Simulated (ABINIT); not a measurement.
## GaGe in ABINIT: the effect of target pressure

Crystal: GaGe.

```
Ge Ga
1.0
     0.00000    2.89784    2.89784
     2.89784    0.00000    2.89784
     2.89784    2.89784    0.00000
Ge Ga
1 1
Cartesian
  0.0000 0.0000 0.0000
  1.4489 1.4489 1.4489
```

The cell comes from a database or a generator and needn't be the stable form of this composition.

Alike in all runs:

```yaml
Program: ABINIT 10.8.3 (patched build)
Task: relaxation of cell and atoms
Functional: PBE
Potentials_or_basis: JTH PAW PBE v2.0
Cutoff: 599 eV
k_mesh: 8 × 8 × 8
Occupations: fermi-dirac, width 0.05 eV
Spin: no spin polarisation
```

Each run relaxes the cell or the atoms first.

```tsv
target pressure	relaxed volume (Å³/atom)
0 GPa	24.49
5 GPa	22.50
10 GPa	?
20 GPa	19.25
30 GPa	17.99
```

What does the run with target pressure 10 GPa give?

Relaxed volume 21.09 Å³/atom.

Worked out: In Murnaghan's law V^(-B') rises as a straight line in P. The other rows fit best with B' = 4.0, V0 = 24.50 Å³/atom and B0 = 49 GPa, which gives 21.11 Å³/atom at 10 GPa, against the run's 21.09.

Caveats: the volume moved by over 15 % (some runs); the atomic spheres overlap (some runs).

Time and hardware: 5 timed runs behind this (PBE cell relaxation; inputs of 2 atoms) took 93 s to 3.5 min of wall time each (median 2.8 min), on one thread of Arm Neoverse V2. Launch command: `abinit run.abi > log 2>&1`. The hosts were shared with other jobs.
